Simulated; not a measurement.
# BN: a listed cell, distorted in several ways

A set of self-consistent runs on BN under moves of single atoms, further strains and shifts, swapped elements, distortions that keep the symmetry, other functionals, to map its energy surface near the listed cell.

Program: an electronic-structure code. Level of theory: DFT PBEsol, scalar-relativistic, plane waves, PAW. These are calculated values, not measurements.

### Step 1. Starting point

The structure is triclinic, space group P1 (No. 1). Conventional cell: a = 2.508 Å, b = 2.508 Å, c = 3.274 Å, α = 101.11°, β = 101.11°, γ = 119.81°. Around B (site symmetry 1) lie 3 N at 1.40 to 1.52 Å. N (site symmetry 1) is surrounded by 3 B at 1.40 to 1.52 Å.

As a file:

```
CELL_PARAMETERS angstrom
2.50804 0.00000 0.00000
-1.24671 2.17623 0.00000
-0.63067 -1.08812 3.02254
ATOMIC_POSITIONS crystal
B 0.97964 0.98350 0.00181
N 0.66851 0.33238 0.98500
```

The structure comes from the Materials Project (structure only).

### Step 2. A distortion that keeps the symmetry

The change: strain xx, yy, zz, yz, xz, xy = -0.5, +0.0, -1.9, +4.0, +3.6, +1.6 %; atoms moved by 0.10 Å root mean square, at most 0.10 Å.

input.yaml reads:

```yaml
crystal:
  lattice:
    - [2.4964788552, 0.039526725, 0.0891608548]
    - [-1.2066660269, 2.1566481666, 0.042728674]
    - [-0.5374551172, -0.9771858457, 2.8997110328]
  atoms:
    - { symbol: B, position: [1.0002211017, 0.9703033534, 0.0235162172] }
    - { symbol: "N", position: [0.6479278983, 0.3455806466, 0.9632887828] }
basis:
  ecutwfc: 420
kpoints:
  mp_grid: { grid: [14, 14, 14] }
hamiltonian:
  xc: pbesol
scf:
  occupations: { method: gaussian, width: 0.02 }
output:
  forces: true
  stress: true
  eigenvalues: true
```

Standard output:

```text
Warning: RAYON_NUM_THREADS=1 ignored (pool sized by the plan → 1); use --threads N
Engine: dft, aarch64-unknown-linux-gnu
Pseudopotentials: kind: paw
Pseudopotential: B, paw, valence charge 3, recommended cutoff 420 eV (normal), B.paw
Pseudopotential: N, paw, valence charge 5, recommended cutoff 420 eV (normal), N.paw
Functional definition: PBEsol
  exchange = pbesol_x
  correlation = pbesol_c
Crystal: 2 atoms, lattice volume = 16.062 Å³
Basis set: ecut = 420 eV, 309 PW (Γ), exchange–correlation on 36×36×48 points (8 copies of the dense FFT grid, shifted against one another)
Bands: 8, of which v1, the nominal top of the filled ones, is band 4 counted from 1 (3 counted from 0)
Symmetry: 1 space group operations
Space group: P1 (ITA 1), of the structure as read, at distance tolerance 2.5e-5 Å
k-points: 1376 of 2744 (time reversal used)
Non-local potential: B, projectors of the file, l = 0: 2, l = 1: 2, l = 2: 1
Non-local potential: N, projectors of the file, l = 0: 2, l = 1: 2, l = 2: 1
PAW form: soft (Blöchl's): semilocal exchange-correlation on the pseudo side does not see the compensation charge
PAW frozen core: B, regenerated for the run's functional, and the local potential with it (the file was generated under x = pbe(κ = 0.804, μ = 0.2195149727645171), c = pbe(β = 0.06672455060314922))
PAW frozen core: N, regenerated for the run's functional, and the local potential with it (the file was generated under x = pbe(κ = 0.804, μ = 0.2195149727645171), c = pbe(β = 0.06672455060314922))
PAW one-centre angular grid: B, 110 points (default); XC on 64 Gauss nodes
PAW one-centre angular grid: N, 110 points (default); XC on 64 Gauss nodes
Initial density: superposition of atomic densities (neutral atoms: chi_scale 0, normalization atom), corrected by the library's trained network
Initial wavefunctions: pseudopotential atomic-orbital guess
Functional: x = pbesol(κ = 0.804, μ = 0.12345679012345678), c = pbesol(β = 0.046)
SCF iter   1: F=—  HF=-533.039500 eV  |F-HF|=—  |Δ(HF+E_count)|=         —  Δρ=8.02e-3  dr2=7.58e-3  ethr=1.77e-3  ⟨swp⟩=5.0  Hψ=74301  notcnv=0
preconditioner: auto → none  [insulator: Δε(μ)=2.439 eV  Ē_g=18.564 eV  σ=0.020 eV  W_gap=1.00  n_scr=2 (ndim 8)  ℏωp=26.2 eV  f_vac=0.000  D(μ)=0.00/eV (n_scr^D=0)  ε∞_Penn≈3.0]
SCF iter   2: F=—  HF=-533.038199 eV  |F-HF|=—  |Δ(HF+E_count)|=   1.30e-3  Δρ=2.81e-3  dr2=9.29e-4  ethr=9.48e-5  ⟨swp⟩=2.9  Hψ=31309  notcnv=0
SCF iter   3: F=—  HF=-533.038044 eV  |F-HF|=—  |Δ(HF+E_count)|=   1.55e-4  Δρ=1.13e-3  dr2=1.16e-4  ethr=1.16e-5  ⟨swp⟩=2.6  Hψ=21082  notcnv=0
SCF iter   4: F=—  HF=-533.038078 eV  |F-HF|=—  |Δ(HF+E_count)|=   3.39e-5  Δρ=2.83e-4  dr2=6.88e-6  ethr=1.45e-6  ⟨swp⟩=2.0  Hψ=14441  notcnv=0
SCF iter   5: F=—  HF=-533.038081 eV  |F-HF|=—  |Δ(HF+E_count)|=   3.44e-6  Δρ=3.83e-5  dr2=9.24e-8  ethr=8.61e-8  ⟨swp⟩=2.3  Hψ=16560  notcnv=0
SCF iter   6: F=-533.038081 eV  HF=-533.038081 eV  |F-HF|=1.02e-9  |Δ(HF+E_count)|=   1.77e-7  Δρ=3.05e-6  dr2=6.90e-10  ethr=1.15e-9  ⟨swp⟩=2.3  Hψ=39121  notcnv=0
SCF 1 converged in 6 iterations: F = -533.038081 eV  dr2 = 6.90e-10
SCF converged after 6 iterations
Free energy (F): -533.038081 eV
Harris-Foulkes:  -533.038081 eV  (|F-HF|=1.02e-9)
Internal energy: -533.038081 eV  (E = F + TS)
E sigma→0 (E₀):  -533.038081 eV
Fermi energy:    7.915169 eV
--- Per-component energies (eV) ---
  E_band       = -8.314761
  E_kinetic    = 183.025988
  E_local      = -288.642264  (includes V_loc(G=0)·N_el)
  E_nonlocal   = 58.443877
  E_hartree    = 87.856439
  E_xc         = -91.335157
  E_vxc        = -113.839626  (∫ρ·V_xc dr)
  E_paw        = -198.959931  (= ΣΔE_a)
  E_vpaw       = -23.015845  (= ΣTr[D̂ρ^β])
  E_aug_tail   = 0.000096  (compensation charges beyond the density's cutoff)
  E_ewald      = -283.469940
  E_core_change = 0.042810  (= ΣΔE_core)
  E_smearing   = -0.000000  (= −TS)
  E_closure    = 0.000000  (closes the sum)
  Σ components = -533.038081   (vs F -533.038081, Δ=0.00e0)
--- Forces (eV/Å), atoms counted from 1 ---
  atom   1  B     -1.32933220     6.40811563    -1.52741020
  atom   2  N      1.32933267    -6.40811637     1.52741663
  max |Σ_I F_I| component: 6.43e-6 eV/Å
--- Stress (GPa, compression-positive) ---
       -7.575251      -4.660132      -5.435097
       -4.660139      27.489464       9.791889
       -5.435104       9.791871       3.607450
  P = ⅓ Tr σ = 7.8406 GPa (78.406 kbar)
--- Band table (eV; the first three rows and the last of 1376) ---
  k-point 0: bands = ["-11.9343", "2.8176", "3.2322", "6.6323", "11.2326", "15.6256", "18.8881", "20.0340"]
  k-point 1: bands = ["-11.9036", "2.5431", "3.2372", "6.6341", "11.5782", "15.6280", "18.8584", "20.0629"]
  k-point 2: bands = ["-11.8157", "1.8721", "3.2329", "6.6390", "12.4688", "15.6339", "18.7831", "20.1320"]
  k-point 1375: bands = ["-7.9413", "-2.1982", "1.0615", "3.6087", "9.9652", "14.6025", "20.6734", "25.5263"]
```

It took 19 s on 1 thread of an Arm CPU, shared host; peak memory 0.55 GiB.

### Step 3. Functional and cell changed: LDA

What differs from the listed cell: strain xx, yy, zz, yz, xz, xy = +1.6, +3.7, +3.0, -4.0, -0.6, -0.5 %; atoms moved by 0.10 Å root mean square, at most 0.10 Å.

input.yaml reads:

```yaml
crystal:
  lattice:
    - [2.5480190962, -0.0126154458, -0.016176864]
    - [-1.2775297764, 2.2636101274, -0.0790079572]
    - [-0.6547400429, -1.2463989407, 3.1615642456]
  atoms:
    - { symbol: B, position: [1.010421235, 1.0296128548, 0.0038870312] }
    - { symbol: "N", position: [0.637727765, 0.2862711452, 0.9829179688] }
basis:
  ecutwfc: 420
kpoints:
  mp_grid: { grid: [14, 14, 14] }
hamiltonian:
  xc: lda
scf:
  occupations: { method: gaussian, width: 0.02 }
output:
  forces: true
  stress: true
  eigenvalues: true
```

Standard output:

```text
Warning: RAYON_NUM_THREADS=1 ignored (pool sized by the plan → 1); use --threads N
[... 4 set-up lines as earlier in the session ...]
Functional definition: SPW92
  exchange = slater_x
  correlation = pw_c
Crystal: 2 atoms, lattice volume = 17.883 Å³
Basis set: ecut = 420 eV, 355 PW (Γ)
Bands: 8, of which v1, the nominal top of the filled ones, is band 4 counted from 1 (3 counted from 0)
[... 1 set-up line as earlier in the session ...]
Space group: P1 (ITA 1), of the structure as read, at distance tolerance 2.6e-5 Å
k-points: 1376 of 2744 (time reversal used)
[... 9 set-up lines as earlier in the session ...]
Functional: x = slater, c = lda
SCF iter   1: F=—  HF=-525.854301 eV  |F-HF|=—  |Δ(HF+E_count)|=         —  Δρ=8.64e-3  dr2=1.17e-2  ethr=1.77e-3  ⟨swp⟩=4.9  Hψ=73609  notcnv=0
preconditioner: auto → none  [insulator: Δε(μ)=2.049 eV  Ē_g=17.684 eV  σ=0.020 eV  W_gap=1.00  n_scr=2 (ndim 8)  ℏωp=24.8 eV  f_vac=0.000  D(μ)=0.00/eV (n_scr^D=0)  ε∞_Penn≈3.0]
SCF iter   2: F=—  HF=-525.851925 eV  |F-HF|=—  |Δ(HF+E_count)|=   2.38e-3  Δρ=4.29e-3  dr2=1.72e-3  ethr=1.46e-4  ⟨swp⟩=2.3  Hψ=28539  notcnv=0
SCF iter   3: F=—  HF=-525.851426 eV  |F-HF|=—  |Δ(HF+E_count)|=   4.99e-4  Δρ=1.63e-3  dr2=2.20e-4  ethr=2.15e-5  ⟨swp⟩=2.3  Hψ=20776  notcnv=0
SCF iter   4: F=—  HF=-525.851364 eV  |F-HF|=—  |Δ(HF+E_count)|=   6.18e-5  Δρ=2.57e-4  dr2=6.08e-6  ethr=2.75e-6  ⟨swp⟩=1.0  Hψ=11010  notcnv=0
SCF iter   5: F=—  HF=-525.851363 eV  |F-HF|=—  |Δ(HF+E_count)|=   7.83e-7  Δρ=3.49e-5  dr2=8.92e-8  ethr=7.60e-8  ⟨swp⟩=2.4  Hψ=16372  notcnv=0
SCF iter   6: F=-525.851363 eV  HF=-525.851363 eV  |F-HF|=5.04e-9  |Δ(HF+E_count)|=   2.02e-9  Δρ=1.10e-5  dr2=9.07e-9  ethr=1.11e-9  ⟨swp⟩=2.1  Hψ=38660  notcnv=0
SCF 1 converged in 6 iterations: F = -525.851363 eV  dr2 = 9.07e-9
SCF converged after 6 iterations
Free energy (F): -525.851363 eV
Harris-Foulkes:  -525.851363 eV  (|F-HF|=5.04e-9)
Internal energy: -525.851363 eV  (E = F + TS)
E sigma→0 (E₀):  -525.851363 eV
Fermi energy:    6.161233 eV
--- Per-component energies (eV) ---
  E_band       = -17.877636
  E_kinetic    = 179.557645
  E_local      = -311.847015  (includes V_loc(G=0)·N_el)
  E_nonlocal   = 59.451042
  E_hartree    = 95.664578
  E_xc         = -90.163829
  E_vxc        = -112.395443  (∫ρ·V_xc dr)
  E_paw        = -191.368106  (= ΣΔE_a)
  E_vpaw       = -23.972580  (= ΣTr[D̂ρ^β])
  E_aug_tail   = 0.000094  (compensation charges beyond the density's cutoff)
  E_ewald      = -267.271652
  E_core_change = 0.125878  (= ΣΔE_core)
  E_smearing   = -0.000000  (= −TS)
  E_closure    = 0.000000  (closes the sum)
  Σ components = -525.851363   (vs F -525.851363, Δ=0.00e0)
--- Forces (eV/Å), atoms counted from 1 ---
  atom   1  B      0.47957262    -3.64575180    -0.63653304
  atom   2  N     -0.47957248     3.64579100     0.63652006
  max |Σ_I F_I| component: 3.92e-5 eV/Å
--- Stress (GPa, compression-positive) ---
      -12.567658       1.835516       0.870471
        1.835516     -36.924772       0.386214
        0.870471       0.386215       1.955656
  P = ⅓ Tr σ = -15.8456 GPa (-158.456 kbar)
--- Band table (eV; the first three rows and the last of 1376) ---
  k-point 0: bands = ["-12.5636", "1.3722", "1.7412", "4.7645", "9.8374", "13.3894", "16.9821", "17.9031"]
  k-point 1: bands = ["-12.5407", "1.1699", "1.7416", "4.7649", "10.1043", "13.3864", "16.9663", "17.9121"]
  k-point 2: bands = ["-12.4753", "0.6542", "1.7432", "4.7639", "10.7970", "13.3888", "16.9221", "17.9353"]
  k-point 1375: bands = ["-9.4707", "-3.8001", "1.2054", "3.1621", "7.2397", "13.1101", "19.5706", "22.9981"]
```

It took 21 s on 1 thread of an Arm CPU, shared host; peak memory 0.57 GiB.

### Step 4. A change within the space group

Against the listed cell: strain xx, yy, zz, yz, xz, xy = +0.5, -6.8, -4.2, -1.5, -2.9, -0.4 %; atoms moved by 0.06 Å root mean square, at most 0.06 Å.

input.yaml reads:

```yaml
crystal:
  lattice:
    - [2.5209824151, -0.0088533845, -0.0729087497]
    - [-1.2608258878, 2.0327135064, 0.0027496862]
    - [-0.7179435014, -1.0584469515, 2.9315796137]
  atoms:
    - { symbol: B, position: [0.9946822382, 0.9719763241, -0.002610815] }
    - { symbol: "N", position: [0.6534667618, 0.3439076759, 0.989415815] }
basis:
  ecutwfc: 420
kpoints:
  mp_grid: { grid: [14, 14, 14] }
hamiltonian:
  xc: pbesol
scf:
  occupations: { method: gaussian, width: 0.02 }
output:
  forces: true
  stress: true
  eigenvalues: true
  populations: true
```

Standard output:

```text
Warning: RAYON_NUM_THREADS=1 ignored (pool sized by the plan → 1); use --threads N
[... 7 set-up lines as earlier in the session ...]
Crystal: 2 atoms, lattice volume = 14.794 Å³
Basis set: ecut = 420 eV, 279 PW (Γ), exchange–correlation on 36×32×48 points (8 copies of the dense FFT grid, shifted against one another)
Bands: 8, of which v1, the nominal top of the filled ones, is band 4 counted from 1 (3 counted from 0)
[... 2 set-up lines as earlier in the session ...]
k-points: 1376 of 2744 (time reversal used)
[... 10 set-up lines as earlier in the session ...]
SCF iter   1: F=—  HF=-532.991966 eV  |F-HF|=—  |Δ(HF+E_count)|=         —  Δρ=8.72e-3  dr2=8.38e-3  ethr=1.77e-3  ⟨swp⟩=4.9  Hψ=74260  notcnv=0
preconditioner: auto → none  [insulator: Δε(μ)=3.401 eV  Ē_g=19.754 eV  σ=0.020 eV  W_gap=1.00  n_scr=2 (ndim 8)  ℏωp=27.3 eV  f_vac=0.000  D(μ)=0.00/eV (n_scr^D=0)  ε∞_Penn≈2.9]
SCF iter   2: F=—  HF=-532.990174 eV  |F-HF|=—  |Δ(HF+E_count)|=   1.79e-3  Δρ=2.86e-3  dr2=6.21e-4  ethr=1.05e-4  ⟨swp⟩=2.9  Hψ=31535  notcnv=0
SCF iter   3: F=—  HF=-532.990091 eV  |F-HF|=—  |Δ(HF+E_count)|=   8.27e-5  Δρ=1.14e-3  dr2=6.73e-5  ethr=7.76e-6  ⟨swp⟩=2.5  Hψ=20569  notcnv=0
SCF iter   4: F=—  HF=-532.990132 eV  |F-HF|=—  |Δ(HF+E_count)|=   4.07e-5  Δρ=2.68e-4  dr2=3.10e-6  ethr=8.42e-7  ⟨swp⟩=2.0  Hψ=16227  notcnv=0
iter 5 did not close the SCF: its close was put off for the readings that it lacked (scf_convergence_deferred on its scf_iter line)
SCF iter   5: F=-532.990136 eV  HF=-532.990136 eV  |F-HF|=5.43e-8  |Δ(HF+E_count)|=   4.03e-6  Δρ=2.45e-5  dr2=2.41e-8  ethr=3.87e-8  ⟨swp⟩=2.8  Hψ=16848  notcnv=0
SCF iter   6: F=-532.990136 eV  HF=-532.990136 eV  |F-HF|=6.74e-10  |Δ(HF+E_count)|=   5.74e-8  Δρ=2.00e-6  dr2=2.33e-10  ethr=3.01e-10  ⟨swp⟩=2.1  Hψ=37576  notcnv=0
SCF 1 converged in 6 iterations: F = -532.990136 eV  dr2 = 2.33e-10
SCF converged after 6 iterations
Free energy (F): -532.990136 eV
Harris-Foulkes:  -532.990136 eV  (|F-HF|=6.74e-10)
Internal energy: -532.990136 eV  (E = F + TS)
E sigma→0 (E₀):  -532.990136 eV
Fermi energy:    8.896262 eV
--- Per-component energies (eV) ---
  E_band       = -4.508185
  E_kinetic    = 189.246931
  E_local      = -293.045553  (includes V_loc(G=0)·N_el)
  E_nonlocal   = 59.996231
  E_hartree    = 89.473758
  E_xc         = -92.784329
  E_vxc        = -115.692727  (∫ρ·V_xc dr)
  E_paw        = -199.810169  (= ΣΔE_a)
  E_vpaw       = -23.960712  (= ΣTr[D̂ρ^β])
  E_aug_tail   = 0.000103  (compensation charges beyond the density's cutoff)
  E_ewald      = -286.109918
  E_core_change = 0.042810  (= ΣΔE_core)
  E_smearing   = -0.000000  (= −TS)
  E_closure    = 0.000000  (closes the sum)
  Σ components = -532.990136   (vs F -532.990136, Δ=0.00e0)
--- Forces (eV/Å), atoms counted from 1 ---
  atom   1  B     -1.93794277     7.64722063    -0.21949099
  atom   2  N      1.93794348    -7.64721764     0.21950231
  max |Σ_I F_I| component: 1.13e-5 eV/Å
--- Stress (GPa, compression-positive) ---
       -1.077135      13.740013       0.127447
       13.739902     127.601006       1.408411
        0.127468       1.408453      10.428779
  P = ⅓ Tr σ = 45.6509 GPa (456.509 kbar)
--- Band table (eV; the first three rows and the last of 1376) ---
  k-point 0: bands = ["-11.7548", "3.1226", "4.4708", "6.7988", "12.9255", "16.6618", "20.7483", "21.5155"]
  k-point 1: bands = ["-11.7213", "2.8576", "4.4708", "6.8026", "13.2735", "16.6848", "20.6751", "21.6215"]
  k-point 2: bands = ["-11.6254", "2.1886", "4.4641", "6.8120", "14.1736", "16.7575", "20.5145", "21.8885"]
  k-point 1375: bands = ["-7.8301", "-2.0307", "2.2949", "3.8113", "10.6365", "18.2927", "23.4677", "26.9229"]
--- Löwdin populations: 2 sites ---
  site symbol       q [e]
     0      B      2.6376
     1      N      5.3098
  spilling = 0.006577 (of n_electrons = 8.000000)
```

Wall time 28 s (1 thread of an Arm CPU, shared host); peak memory 0.51 GiB.

Site by site:

```csv
atom,Löwdin electrons
B1,2.64
N2,5.31
```

### Step 5. Another functional, on a distorted cell: LDA

The change: strain xx, yy, zz, yz, xz, xy = -0.5, +5.6, +2.5, +0.7, -2.1, -6.0 %; atoms moved by 0.15 Å root mean square, at most 0.15 Å.

input.yaml reads:

```yaml
crystal:
  lattice:
    - [2.4951495936, -0.1504824554, -0.0518913667]
    - [-1.3708765338, 2.372728527, 0.0407886776]
    - [-0.6246728825, -1.0902977351, 3.1022644762]
  atoms:
    - { symbol: B, position: [1.0284312431, 1.0525980993, 0.0061764963] }
    - { symbol: "N", position: [0.6197177569, 0.2632859007, 0.9806285037] }
basis:
  ecutwfc: 420
kpoints:
  mp_grid: { grid: [14, 14, 14] }
hamiltonian:
  xc: lda
scf:
  occupations: { method: gaussian, width: 0.02 }
output:
  forces: true
  stress: true
  eigenvalues: true
```

Standard output:

```text
Warning: RAYON_NUM_THREADS=1 ignored (pool sized by the plan → 1); use --threads N
[... 7 set-up lines as earlier in the session ...]
Crystal: 2 atoms, lattice volume = 17.687 Å³
Basis set: ecut = 420 eV, 353 PW (Γ)
Bands: 8, of which v1, the nominal top of the filled ones, is band 4 counted from 1 (3 counted from 0)
[... 2 set-up lines as earlier in the session ...]
k-points: 1376 of 2744 (time reversal used)
[... 10 set-up lines as earlier in the session ...]
SCF iter   1: F=—  HF=-524.998670 eV  |F-HF|=—  |Δ(HF+E_count)|=         —  Δρ=7.99e-3  dr2=8.65e-3  ethr=1.77e-3  ⟨swp⟩=4.9  Hψ=74329  notcnv=0
preconditioner: auto → none  [insulator: Δε(μ)=1.148 eV  Ē_g=17.641 eV  σ=0.020 eV  W_gap=1.00  n_scr=2 (ndim 8)  ℏωp=25.0 eV  f_vac=0.000  D(μ)=0.00/eV (n_scr^D=0)  ε∞_Penn≈3.0]
SCF iter   2: F=—  HF=-524.996554 eV  |F-HF|=—  |Δ(HF+E_count)|=   2.12e-3  Δρ=3.88e-3  dr2=1.25e-3  ethr=1.08e-4  ⟨swp⟩=2.3  Hψ=28465  notcnv=0
SCF iter   3: F=—  HF=-524.996102 eV  |F-HF|=—  |Δ(HF+E_count)|=   4.52e-4  Δρ=1.55e-3  dr2=2.06e-4  ethr=1.56e-5  ⟨swp⟩=2.2  Hψ=20695  notcnv=0
SCF iter   4: F=—  HF=-524.996006 eV  |F-HF|=—  |Δ(HF+E_count)|=   9.64e-5  Δρ=5.95e-4  dr2=3.05e-5  ethr=2.58e-6  ⟨swp⟩=1.0  Hψ=11008  notcnv=0
SCF iter   5: F=—  HF=-524.995990 eV  |F-HF|=—  |Δ(HF+E_count)|=   1.60e-5  Δρ=1.15e-4  dr2=1.09e-6  ethr=3.81e-7  ⟨swp⟩=1.1  Hψ=11663  notcnv=0
SCF iter   6: F=-524.995989 eV  HF=-524.995989 eV  |F-HF|=5.14e-9  |Δ(HF+E_count)|=   4.62e-7  Δρ=1.06e-5  dr2=7.18e-9  ethr=1.25e-9  ⟨swp⟩=3.1  Hψ=42771  notcnv=0
SCF 1 converged in 6 iterations: F = -524.995989 eV  dr2 = 7.18e-9
SCF converged after 6 iterations
Free energy (F): -524.995989 eV
Harris-Foulkes:  -524.995989 eV  (|F-HF|=5.14e-9)
Internal energy: -524.995989 eV  (E = F + TS)
E sigma→0 (E₀):  -524.995989 eV
Fermi energy:    6.381359 eV
--- Per-component energies (eV) ---
  E_band       = -18.086175
  E_kinetic    = 182.405938
  E_local      = -320.566147  (includes V_loc(G=0)·N_el)
  E_nonlocal   = 60.964815
  E_hartree    = 98.340211
  E_xc         = -90.644145
  E_vxc        = -112.993779  (∫ρ·V_xc dr)
  E_paw        = -191.932878  (= ΣΔE_a)
  E_vpaw       = -24.577380  (= ΣTr[D̂ρ^β])
  E_aug_tail   = 0.000094  (compensation charges beyond the density's cutoff)
  E_ewald      = -263.689756
  E_core_change = 0.125878  (= ΣΔE_core)
  E_smearing   = -0.000000  (= −TS)
  E_closure    = 0.000000  (closes the sum)
  Σ components = -524.995989   (vs F -524.995989, Δ=0.00e0)
--- Forces (eV/Å), atoms counted from 1 ---
  atom   1  B     -3.96059468    -5.05066228    -0.53229450
  atom   2  N      3.96059329     5.05069143     0.53237954
  max |Σ_I F_I| component: 8.50e-5 eV/Å
--- Stress (GPa, compression-positive) ---
       38.793603      44.194706      -3.928831
       44.194700     -21.352786      -4.127876
       -3.928832      -4.127875       2.154913
  P = ⅓ Tr σ = 6.5319 GPa (65.319 kbar)
--- Band table (eV; the first three rows and the last of 1376) ---
  k-point 0: bands = ["-12.6191", "0.6402", "1.2360", "5.7621", "9.4991", "12.6898", "16.9348", "17.9510"]
  k-point 1: bands = ["-12.5960", "0.6378", "1.0415", "5.7654", "9.7220", "12.7148", "16.9230", "18.0321"]
  k-point 2: bands = ["-12.5303", "0.4964", "0.6804", "5.7682", "10.2718", "12.8203", "16.8845", "18.2825"]
  k-point 1375: bands = ["-10.0028", "-4.1428", "2.7421", "2.8513", "6.9943", "13.1398", "20.2908", "21.8466"]
```

Run time: 21 s. Hardware: 1 thread of an Arm CPU, shared host; peak memory 0.57 GiB.

### Step 6. Substitution of an element, cell strained: B → Al, first probe

Against the listed cell: Al takes all sites of B, and lengths are scaled by 1.143 as a first guess of the size; strain xx, yy, zz, yz, xz, xy = -1.2, +6.5, +2.2, +0.3, +0.6, +0.2 %; atoms moved by 0.10 Å root mean square, at most 0.10 Å.

input.yaml reads:

```yaml
crystal:
  lattice:
    - [2.8317891374, 0.0054191159, 0.0161426575]
    - [-1.4029391304, 2.6463725276, -0.000411235]
    - [-0.6949708441, -1.3153221578, 3.5232888337]
  atoms:
    - { symbol: Al, position: [0.9792338335, 0.9717708477, 0.0293093581] }
    - { symbol: "N", position: [0.6689151665, 0.3441131523, 0.9574956419] }
basis:
  ecutwfc: 420
kpoints:
  mp_grid: { grid: [8, 8, 6] }
hamiltonian:
  xc: pbesol
scf:
  occupations: { method: gaussian, width: 0.1 }
output:
  forces: true
  stress: true
  eigenvalues: true
```

Standard output:

```text
[... 32 lines left out ...]
SCF 1 converged in 6 iterations: F = -903.956988 eV  dr2 = 1.00e-9
SCF converged after 6 iterations
Free energy (F): -903.956988 eV
Harris-Foulkes:  -903.956988 eV  (|F-HF|=6.33e-10)
Internal energy: -903.956988 eV  (E = F + TS)
E sigma→0 (E₀):  -903.956988 eV
Fermi energy:    5.250270 eV
--- Per-component energies (eV) ---
  E_band       = -6.045207
  E_kinetic    = 161.476994
  E_local      = -315.973170  (includes V_loc(G=0)·N_el)
  E_nonlocal   = 58.426824
  E_hartree    = 110.915476
  E_xc         = -100.687345
  E_vxc        = -107.267968  (∫ρ·V_xc dr)
  E_paw        = -578.960899  (= ΣΔE_a)
  E_vpaw       = -24.538642  (= ΣTr[D̂ρ^β])
  E_aug_tail   = 0.000096  (compensation charges beyond the density's cutoff)
  E_ewald      = -239.202201
  E_core_change = 0.047238  (= ΣΔE_core)
  E_smearing   = -0.000000  (= −TS)
  E_closure    = 0.000000  (closes the sum)
  Σ components = -903.956988   (vs F -903.956988, Δ=0.00e0)
--- Forces (eV/Å), atoms counted from 1 ---
  atom   1  Al     1.19175726     6.37649911     0.26658417
  atom   2  N     -1.19176138    -6.37652157    -0.26662762
  max |Σ_I F_I| component: 4.35e-5 eV/Å
--- Stress (GPa, compression-positive) ---
       26.235135      -9.617685       1.079029
       -9.617653      63.103402      10.118970
        1.079027      10.118912      -4.640929
  P = ⅓ Tr σ = 28.2325 GPa (282.325 kbar)
--- Band table (eV; the first three rows and the last of 196) ---
  k-point 0: bands = ["-10.2630", "2.6998", "3.0442", "4.4076", "6.0783", "14.9034", "16.7936", "17.8238"]
  k-point 1: bands = ["-10.1903", "1.6982", "3.0390", "4.4134", "7.3540", "14.1341", "17.4310", "18.0666"]
  k-point 2: bands = ["-10.0371", "0.4463", "3.0131", "4.4115", "9.3832", "13.0181", "17.2304", "18.5063"]
  k-point 195: bands = ["-8.0977", "-0.6576", "2.4800", "2.9740", "8.0371", "11.2456", "15.0786", "17.4995"]
```

Run time: 3.9 s. Hardware: 1 thread of an Arm CPU, shared host; peak memory 0.33 GiB.

(Part 1 of 2 ends here.)
